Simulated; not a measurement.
# H6OSSi2: a spread of methods and bases, part 2 of 2

Gaussian basis; the settings change from run to run.

### 7 revPBE/def2-TZVP

This run has D3(BJ) dispersion.

File in.yaml:

```yaml
crystal:
  periodic: [false, false, false]
  atoms:
    - {symbol: O, position_ang: [-1.821655, 0.570137, -0.189287]}
    - {symbol: Si, position_ang: [-0.178996, 0.598202, -0.069109]}
    - {symbol: Si, position_ang: [0.444342, -1.442392, 0.879874]}
    - {symbol: S, position_ang: [0.791284, 0.773583, -1.977393]}
    - {symbol: H, position_ang: [-2.238278, 1.234199, -0.742270]}
    - {symbol: H, position_ang: [0.281428, 1.776429, 0.716469]}
    - {symbol: H, position_ang: [1.884193, -1.384081, 1.246572]}
    - {symbol: H, position_ang: [0.239177, -2.533161, -0.109935]}
    - {symbol: H, position_ang: [-0.357748, -1.730866, 2.098236]}
    - {symbol: H, position_ang: [1.039455, 2.086851, -1.850157]}
basis:
  gaussian: {orbitals: def2-TZVP}
hamiltonian: {xc: {name: revPBE}, dispersion: d3bj}
output: {forces: true}
```

The run is started by

```sh
$ dft run in.yaml --threads 2 --pin off --events-out ev --progress --plain --max-ram 4352MiB
```

The log of the run, shortened:

```text
Functional definition: revPBE
  name "revPBE"
  cite "Zhang & Yang, Phys. Rev. Lett. 80, 890 (1998) doi:10.1103/PhysRevLett.80.890"
  cite "Perdew, Burke & Ernzerhof, Phys. Rev. Lett. 77, 3865 (1996) doi:10.1103/PhysRevLett.77.3865"
[...]
1180 factors; their error is unknown
[...]
mean field -28733.11931473 eV, -1055.9226588087 hartree, gradient 6.9e-5 eV, S^2 0.000000; 0 other end points of the search recorded, 0 dependent functions left out
[...]
reference -28733.11937167 eV, -1055.9226609012 hartree; 29, 29 occupied and 149, 149 virtual orbitals, 1180 factors
Total energy: -28733.69967656 eV, -1055.9439867124 hartree
Atom 0 at    -1.821655     0.570137    -0.189287 Å, force    -0.498616    -0.417644     0.289533 eV/Å
Atom 1 at    -0.178996     0.598202    -0.069109 Å, force     0.416195     0.012860     0.138684 eV/Å
Atom 2 at     0.444342    -1.442392     0.879874 Å, force    -0.009684     0.038413    -0.012586 eV/Å
Atom 3 at     0.791284     0.773583    -1.977393 Å, force     0.122835    -0.255678    -0.325178 eV/Å
Atom 4 at    -2.238278     1.234199    -0.742270 Å, force    -0.209601     0.376517    -0.312542 eV/Å
Atom 5 at     0.281428     1.776429     0.716469 Å, force     0.079831     0.146394     0.113146 eV/Å
Atom 6 at     1.884193    -1.384081     1.246572 Å, force     0.172999     0.006114     0.044691 eV/Å
Atom 7 at     0.239177    -2.533161    -0.109935 Å, force    -0.023855    -0.134488    -0.119521 eV/Å
Atom 8 at    -0.357748    -1.730866     2.098236 Å, force    -0.097964    -0.042710     0.151537 eV/Å
Atom 9 at     1.039455     2.086851    -1.850157 Å, force     0.047860     0.270223     0.032236 eV/Å
Dipole moment:    -0.076324     0.331919    -0.021579 e Å
```

Wall time 2.2 s (2 threads of AMD EPYC 9B14, shared host).

Largest force 0.712 eV/Å, dipole 1.64 D.

### 8 HSE06/6-31G

Options: charge +1, multiplicity 2.

in.yaml, as its differences from that of step 7:

```diff
@@ -14,4 +14,5 @@
 basis:
-  gaussian: {orbitals: def2-TZVP}
-hamiltonian: {xc: {name: revPBE}, dispersion: d3bj}
-output: {forces: true}
+  gaussian: {orbitals: 6-31G}
+total_charge: 1
+magnetization: {spin_polarized: true, initial_magnetization: 1}
+hamiltonian: {xc: {name: HSE06}}
```

Same command.

The log of the run, shortened:

```text
Functional definition: HSE06
  name "HSE06"
  cite "Heyd, Scuseria & Ernzerhof, J. Chem. Phys. 118, 8207 (2003) doi:10.1063/1.1564060"
  cite "Krukau, Vydrov, Izmaylov & Scuseria, J. Chem. Phys. 125, 224106 (2006) doi:10.1063/1.2404663"
  cite "Heyd & Scuseria, J. Chem. Phys. 120, 7274 (2004) doi:10.1063/1.1668634"
  cite "Ernzerhof & Perdew, J. Chem. Phys. 109, 3313 (1998) doi:10.1063/1.476928"
  cite "Perdew, Burke & Ernzerhof, Phys. Rev. Lett. 77, 3865 (1996) doi:10.1103/PhysRevLett.77.3865"
  parent pbe
[...]
  # The whole range is PBE's own exchange, as in plane waves. The composition of these papers is wPBEh.
[...]
687 factors; integrals over basis functions are off by at most 2.8e-4 eV
126 factors; integrals over basis functions are off by at most 4.3e-7 eV
[...]
mean field -28708.72042768 eV, -1055.0260162476 hartree, gradient 4.5e-5 eV, S^2 0.753814; 6 other end points of the search recorded, 0 dependent functions left out
reference -28708.72046791 eV, -1055.0260177259 hartree; 29, 28 occupied and 31, 32 virtual orbitals, 687 factors
Total energy: -28708.72046791 eV, -1055.0260177259 hartree
```

Wall time 2.8 s (2 threads of AMD EPYC 9B14, shared host).

⟨S²⟩ 0.754.

### 9 wB97X-V/def2-SVPD

Set apart from the defaults: finite nuclei.

in.yaml, as its differences from that of step 8:

```diff
@@ -14,5 +14,4 @@
 basis:
-  gaussian: {orbitals: 6-31G}
-total_charge: 1
-magnetization: {spin_polarized: true, initial_magnetization: 1}
-hamiltonian: {xc: {name: HSE06}}
+  gaussian: {orbitals: def2-SVPD, nuclear_model: gaussian}
+hamiltonian: {xc: {name: wB97X-V}}
+output: {forces: true}
```

Same command.

The log of the run, shortened:

```text
Functional definition: wB97X-V
  name "wB97X-V"
  cite "Mardirossian & Head-Gordon, Phys. Chem. Chem. Phys. 16, 9904 (2014) doi:10.1039/C3CP54374A"
  cite "Becke, J. Chem. Phys. 107, 8554 (1997) doi:10.1063/1.475007"
  cite "Vydrov & Van Voorhis, J. Chem. Phys. 133, 244103 (2010) doi:10.1063/1.3521275"
[...]
      + integral(e_c_pw_opposite_spin*poly(b97_u_opposite, cos0, cos1)) + vv10(b, c)
1402 factors; integrals over basis functions are off by at most 1.2e-3 eV
584 factors; integrals over basis functions are off by at most 1.4e-5 eV
[...]
mean field -28722.85894654 eV, -1055.5455972324 hartree, gradient 2.6e-5 eV, S^2 0.000000; 0 other end points of the search recorded, 0 dependent functions left out
[...]
reference -28722.85894359 eV, -1055.5455971239 hartree; 29, 29 occupied and 117, 117 virtual orbitals, 1402 factors
Total energy: -28722.85894359 eV, -1055.5455971239 hartree
Atom 0 at    -1.821655     0.570137    -0.189287 Å, force    -0.867495    -0.027757    -0.080298 eV/Å
Atom 1 at    -0.178996     0.598202    -0.069109 Å, force     0.901906    -0.136168     0.319330 eV/Å
Atom 2 at     0.444342    -1.442392     0.879874 Å, force     0.007691    -0.002331     0.006337 eV/Å
Atom 3 at     0.791284     0.773583    -1.977393 Å, force     0.045543    -0.088037    -0.190453 eV/Å
Atom 4 at    -2.238278     1.234199    -0.742270 Å, force    -0.174107     0.082873    -0.072437 eV/Å
Atom 5 at     0.281428     1.776429     0.716469 Å, force     0.016419     0.082187     0.030606 eV/Å
Atom 6 at     1.884193    -1.384081     1.246572 Å, force     0.097039     0.003310     0.023627 eV/Å
Atom 7 at     0.239177    -2.533161    -0.109935 Å, force    -0.018784    -0.061856    -0.071079 eV/Å
Atom 8 at    -0.357748    -1.730866     2.098236 Å, force    -0.056575    -0.006120     0.072136 eV/Å
Atom 9 at     1.039455     2.086851    -1.850157 Å, force     0.048362     0.153897    -0.037767 eV/Å
Dipole moment:    -0.052202     0.330238     0.030090 e Å
```

It took 8.5 s on 2 threads of AMD EPYC 9B14, shared host; peak memory 0.55 GiB.

Largest force 0.966 eV/Å, dipole 1.61 D.

### 10 r2SCAN/STO-3G

This run has multiplicity 3, a point charge of -1.00 e beside it, D3(BJ) dispersion, the search for lower states set to full.

in.yaml, as its differences from that of step 9:

```diff
@@ -14,4 +14,6 @@
 basis:
-  gaussian: {orbitals: def2-SVPD, nuclear_model: gaussian}
-hamiltonian: {xc: {name: wB97X-V}}
+  gaussian: {orbitals: STO-3G, point_charges: [{charge: -1.00, position_ang: [5.507, 0.836, -0.966]}]}
+magnetization: {spin_polarized: true, initial_magnetization: 2}
+hamiltonian: {xc: {name: r2SCAN}, dispersion: d3bj}
+scf: {lower_state_search: full}
 output: {forces: true}
```

Launched as before.

The log of the run, shortened:

```text
Warning: the engine holds no damping parameters fitted to this dispersion correction and functional, so the run takes those fitted to r2scan beside the three-body term, which d3bj leaves out (hamiltonian.dispersion, under Limitations)
Functional definition: r2SCAN
  name "r2SCAN"
  cite "Furness, Kaplan, Ning, Perdew & Sun, J. Phys. Chem. Lett. 11, 8208 (2020) doi:10.1021/acs.jpclett.0c02405"
  cite "Furness, Kaplan, Ning, Perdew & Sun, J. Phys. Chem. Lett. 11, 9248 (2020) doi:10.1021/acs.jpclett.0c03077"
  parent r2scan
[...]
437 factors; integrals over basis functions are off by at most 4.5e-5 eV
[...]
mean field -28394.97782590 eV, -1043.4961882946 hartree, gradient 2.7e-5 eV, S^2 2.003677; 16 other end points of the search recorded, 0 dependent functions left out
[...]
reference -28394.97783369 eV, -1043.4961885808 hartree; 30, 28 occupied and 8, 10 virtual orbitals, 437 factors
Total energy: -28395.04913750 eV, -1043.4988089475 hartree
Atom 0 at    -1.821655     0.570137    -0.189287 Å, force    -3.721937    -2.859369     3.009842 eV/Å
Atom 1 at    -0.178996     0.598202    -0.069109 Å, force     0.957664    -0.598814     5.071075 eV/Å
Atom 2 at     0.444342    -1.442392     0.879874 Å, force    -0.087538     0.455860     1.030804 eV/Å
Atom 3 at     0.791284     0.773583    -1.977393 Å, force     4.327634    -0.076017    -8.858509 eV/Å
Atom 4 at    -2.238278     1.234199    -0.742270 Å, force    -0.795197     2.585582    -1.968104 eV/Å
Atom 5 at     0.281428     1.776429     0.716469 Å, force    -0.471211     0.015702     1.067955 eV/Å
Atom 6 at     1.884193    -1.384081     1.246572 Å, force    -0.888997    -0.350097    -0.194763 eV/Å
Atom 7 at     0.239177    -2.533161    -0.109935 Å, force     0.120388     0.606086     0.714068 eV/Å
Atom 8 at    -0.357748    -1.730866     2.098236 Å, force     0.504564    -0.591980    -0.354563 eV/Å
Atom 9 at     1.039455     2.086851    -1.850157 Å, force     0.133383     0.778735     0.520776 eV/Å
Dipole moment:     0.181756     0.566662    -0.540146 e Å
```

It took 13 s on 2 threads of AMD EPYC 9B14, shared host.

Largest force 9.859 eV/Å, dipole 3.86 D, ⟨S²⟩ 2.004.

### 11 All runs side by side

```csv
level,charge,multiplicity,geometry,functions,energy (eV),time
wPBEh/6-31G*,1,2,shaken,84,-28709.768,11 s
wB97/def2-TZVPD,0,1,shaken,226,-28736.953,8.5 s
BCCD(T)/6-31G,0,3,relaxed,60,-28672.191,22 s
wB97M-V/def2-TZVPP,1,2,shaken,241,-28726.684,50 s
PBE-QIDH/def2-TZVPP,0,3,shaken,241,-28711.438,40 s
revPBE/def2-TZVP,0,1,relaxed,178,-28733.700,2.2 s
HSE06/6-31G,1,2,relaxed,60,-28708.720,2.8 s
wB97X-V/def2-SVPD,0,1,relaxed,146,-28722.859,8.5 s
r2SCAN/STO-3G,0,3,"relaxed, point charge",38,-28395.049,13 s
```

### 12 Outcome

What follows sums up all 2 parts.

| quantity | value |
| --- | --- |
| runs | 9 |
| quickest | revPBE/def2-TZVP, 2.2 s |
| slowest | wB97M-V/def2-TZVPP, 50 s |
| spread of total energies, same state and geometry | 10.8 eV |
| dipole, same state and geometry | 1.61 to 1.64 D |

What this shows: wB97M-V/def2-TZVPP took 23 times as long as revPBE/def2-TZVP. The jobs differ in tasks and options as well as level. At the PBE0-D4/def2-TZVP geometry and in the same state, runs without warnings or point charges leave forces up to 0.97 eV/Å (wB97X-V/def2-SVPD), against 5.9 eV/Å where the atoms were moved.
